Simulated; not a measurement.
# BeZnF4: one candidate of a structure search

Aim: relax a trial structure of BeZnF4 and see where it ends.

Method: DFT PBE, scalar-relativistic, plane waves, PAW.

### Step 1. The structure to begin with

The structure is cubic, space group Pm-3m (No. 221). The conventional cell has a = 6.236 Å, b = 6.236 Å, c = 6.236 Å, α = 90.00°, β = 90.00°, γ = 90.00°. Be (site symmetry 4/mmm) is surrounded by 4 F at 1.08 Å. Around Zn (site symmetry 4/mmm) lie 4 F at 2.04 Å. F (site symmetry mm2) is surrounded by 1 Be at 1.08 Å.

As a file:

```
Be Zn F
1.0
     6.23640    0.00000    0.00000
     0.00000    6.23640    0.00000
     0.00000    0.00000    6.23640
Be Zn F
3 3 12
Direct
  0.00000 0.50000 0.00000
  0.00000 0.00000 0.50000
  0.50000 0.00000 0.00000
  0.50000 0.00000 0.50000
  0.50000 0.50000 0.00000
  0.00000 0.50000 0.50000
  0.82669 0.50000 0.00000
  0.17331 0.50000 0.00000
  0.00000 0.50000 0.82669
  0.00000 0.50000 0.17331
  0.82669 0.00000 0.50000
  0.17331 0.00000 0.50000
  0.00000 0.82669 0.50000
  0.00000 0.17331 0.50000
  0.50000 0.00000 0.82669
  0.50000 0.00000 0.17331
  0.50000 0.82669 0.00000
  0.50000 0.17331 0.00000
```

A structure generator made this guess: The dimensions are guesses.

### Step 2. A first look at the guess

Contents of input.yaml:

```yaml
crystal:
  lattice:
    - [6.2364035, 0.0, 0.0]
    - [0.0, 6.2364035, 0.0]
    - [0.0, 0.0, 6.2364035]
  atoms:
    - { symbol: Be, position: [0.0, 0.5, 0.0] }
    - { symbol: Be, position: [0.0, 0.0, 0.5] }
    - { symbol: Be, position: [0.5, 0.0, 0.0] }
    - { symbol: Zn, position: [0.5, 0.0, 0.5] }
    - { symbol: Zn, position: [0.5, 0.5, 0.0] }
    - { symbol: Zn, position: [0.0, 0.5, 0.5] }
    - { symbol: F, position: [0.82669083, 0.5, 0.0] }
    - { symbol: F, position: [0.17330917, 0.5, 0.0] }
    - { symbol: F, position: [0.0, 0.5, 0.82669083] }
    - { symbol: F, position: [0.0, 0.5, 0.17330917] }
    - { symbol: F, position: [0.82669083, 0.0, 0.5] }
    - { symbol: F, position: [0.17330917, 0.0, 0.5] }
    - { symbol: F, position: [0.0, 0.82669083, 0.5] }
    - { symbol: F, position: [0.0, 0.17330917, 0.5] }
    - { symbol: F, position: [0.5, 0.0, 0.82669083] }
    - { symbol: F, position: [0.5, 0.0, 0.17330917] }
    - { symbol: F, position: [0.5, 0.82669083, 0.0] }
    - { symbol: F, position: [0.5, 0.17330917, 0.0] }
basis:
  ecutwfc: 420
kpoints:
  mp_grid: { grid: [4, 4, 4] }
hamiltonian:
  xc: pbe
scf:
  occupations: { method: gaussian, width: 0.1 }
  lower_state_search: "off"
output:
  forces: true
  stress: true
  eigenvalues: true
```

Launch:

```sh
> dft run input.yaml --threads 1 --pin off --max-ram 2560MiB --backend cpu --events-out ev --progress --plain --runs-dir out
```

Standard output (excerpt; [...] marks lines left out):

```text
Warning: RAYON_NUM_THREADS=1 ignored (pool sized by the plan → 1); use --threads N
[...]
Pseudopotentials: kind: paw
Pseudopotential: Be, paw, valence charge 2, recommended cutoff 420 eV (normal), Be.paw
Pseudopotential: Zn, paw, valence charge 12, recommended cutoff 420 eV (normal), Zn.paw
Pseudopotential: F, paw, valence charge 7, recommended cutoff 420 eV (normal), F.paw
Functional definition: PBE
[...]
Crystal: 18 atoms, lattice volume = 242.551 Å³
Basis set: ecut = 420 eV, 4729 PW (Γ), exchange–correlation on 90×90×90 points (8 copies of the dense FFT grid, shifted against one another)
Bands: 81, of which v1, the nominal top of the filled ones, is band 63 counted from 1 (62 counted from 0)
Symmetry: 48 space group operations
[...]
Entropy (-TS):   -0.058738 eV (-3.263 meV/atom)
Fermi energy:    4.498875 eV
[...]
--- Forces (eV/Å), atoms counted from 1 ---
  atom   1  Be     0.00000000    -0.00000000    -0.00000000
  atom   2  Be     0.00000000    -0.00000000    -0.00000000
  atom   3  Be    -0.00000000    -0.00000000    -0.00000000
  atom   4  Zn     0.00000000    -0.00000000     0.00000000
  atom   5  Zn     0.00000000    -0.00000000    -0.00000000
  atom   6  Zn     0.00000000     0.00000000     0.00000000
  atom   7  F    -52.00037056    -0.00000000     0.00000000
  atom   8  F     52.00037056     0.00000000     0.00000000
[...]
--- Stress (GPa, compression-positive) ---
      144.810972       0.000000      -0.000000
        0.000000     144.810972       0.000000
        0.000000       0.000000     144.810972
  P = ⅓ Tr σ = 144.8110 GPa (1448.110 kbar)
--- Band table (eV; the first three rows and the last of 10) ---
[...]
```

It took 35 s on 1 thread of Intel Xeon at 2.50GHz (Skylake/Cascade Lake), shared host; peak memory 0.56 GiB.

From the probe: pressure 144.8 GPa, largest force 52.00 eV/Å, gap on this mesh none (metal). A guess like this is first relaxed loosely on the coarse mesh.

### Step 3. Spin check on a coarse mesh

Contents of input.yaml:

```yaml
crystal:
  lattice:
    - [6.2364035, 0.0, 0.0]
    - [0.0, 6.2364035, 0.0]
    - [0.0, 0.0, 6.2364035]
  atoms:
    - { symbol: Be, position: [0.0, 0.5, 0.0] }
    - { symbol: Be, position: [0.0, 0.0, 0.5] }
    - { symbol: Be, position: [0.5, 0.0, 0.0] }
    - { symbol: Zn, position: [0.5, 0.0, 0.5] }
    - { symbol: Zn, position: [0.5, 0.5, 0.0] }
    - { symbol: Zn, position: [0.0, 0.5, 0.5] }
    - { symbol: F, position: [0.82669083, 0.5, 0.0], spin: 1.0 }
    - { symbol: F, position: [0.17330917, 0.5, 0.0], spin: 1.0 }
    - { symbol: F, position: [0.0, 0.5, 0.82669083], spin: 1.0 }
    - { symbol: F, position: [0.0, 0.5, 0.17330917], spin: 1.0 }
    - { symbol: F, position: [0.82669083, 0.0, 0.5], spin: 1.0 }
    - { symbol: F, position: [0.17330917, 0.0, 0.5], spin: 1.0 }
    - { symbol: F, position: [0.0, 0.82669083, 0.5], spin: 1.0 }
    - { symbol: F, position: [0.0, 0.17330917, 0.5], spin: 1.0 }
    - { symbol: F, position: [0.5, 0.0, 0.82669083], spin: 1.0 }
    - { symbol: F, position: [0.5, 0.0, 0.17330917], spin: 1.0 }
    - { symbol: F, position: [0.5, 0.82669083, 0.0], spin: 1.0 }
    - { symbol: F, position: [0.5, 0.17330917, 0.0], spin: 1.0 }
basis:
  ecutwfc: 420
kpoints:
  mp_grid: { grid: [4, 4, 4] }
hamiltonian:
  xc: pbe
scf:
  occupations: { method: gaussian, width: 0.1 }
  lower_state_search: "off"
output:
  forces: true
  stress: true
  eigenvalues: true
  populations: true
magnetization:
  spin_polarized: true
```

Launch:

```sh
> dft run input.yaml --threads 1 --pin off --max-ram 2560MiB --backend cpu --events-out ev --progress --plain --runs-dir out
```

Standard output (excerpt; [...] marks lines left out):

```text
[...]
SCF converged after 22 iterations
Magnetization: 0.6258 μB (63.3129 up, 62.6871 down)
Absolute magnetization: 0.6653 μB (∫|ρ↑−ρ↓|, with the PAW one-centre terms)
Spin contamination: 0.0072 ħ² per cell (⟨S²⟩ above its minimum at these occupations)
[...]
Free energy (F): -19844.785089 eV
[...]
E sigma→0 (E₀):  -19844.762931 eV
Entropy (-TS):   -0.044316 eV (-2.462 meV/atom)
Fermi energy:    4.522435 eV
[...]
     5     Zn     10.6454     0.0065
     6      F      7.6545     0.0514
     7      F      7.6545     0.0514
     8      F      7.6545     0.0514
     9      F      7.6545     0.0514
    10      F      7.6545     0.0514
    11      F      7.6545     0.0514
    12      F      7.6545     0.0514
    13      F      7.6545     0.0514
    14      F      7.6545     0.0514
    15      F      7.6545     0.0514
    16      F      7.6545     0.0514
    17      F      7.6545     0.0514
  spilling = 0.010203 (of n_electrons = 126.000000)
```

Wall time 2.8 min (1 thread of Intel Xeon at 2.50GHz (Skylake/Cascade Lake), shared host); peak memory 0.74 GiB.

Site by site:

```
atom  moment in the atom's sphere (μB)  Löwdin electrons
 Be1                              0.00              0.31
 Be2                              0.00              0.31
 Be3                              0.00              0.31
 Zn4                              0.00             10.65
 Zn5                              0.00             10.65
 Zn6                              0.00             10.65
  F7                              0.03              7.65
  F8                              0.03              7.65
  F9                              0.03              7.65
 F10                              0.03              7.65
 F11                              0.03              7.65
 F12                              0.03              7.65
 F13                              0.03              7.65
 F14                              0.03              7.65
 F15                              0.03              7.65
 F16                              0.03              7.65
 F17                              0.03              7.65
 F18                              0.03              7.65
```

The Löwdin counts miss 1.29 of the 126 electrons, which the atomic orbitals do not span, so they are no charges.

The same cell is solved with trial moments on F. The largest site moment that stays is 0.03 μB and the cell's total 0.63 μB. The workflow keeps spin only above 0.25 μB on a site, so the next run goes without spin, although a moment survived, so a magnetic state may lie a little lower.

(Part 1 of 3 ends here.)
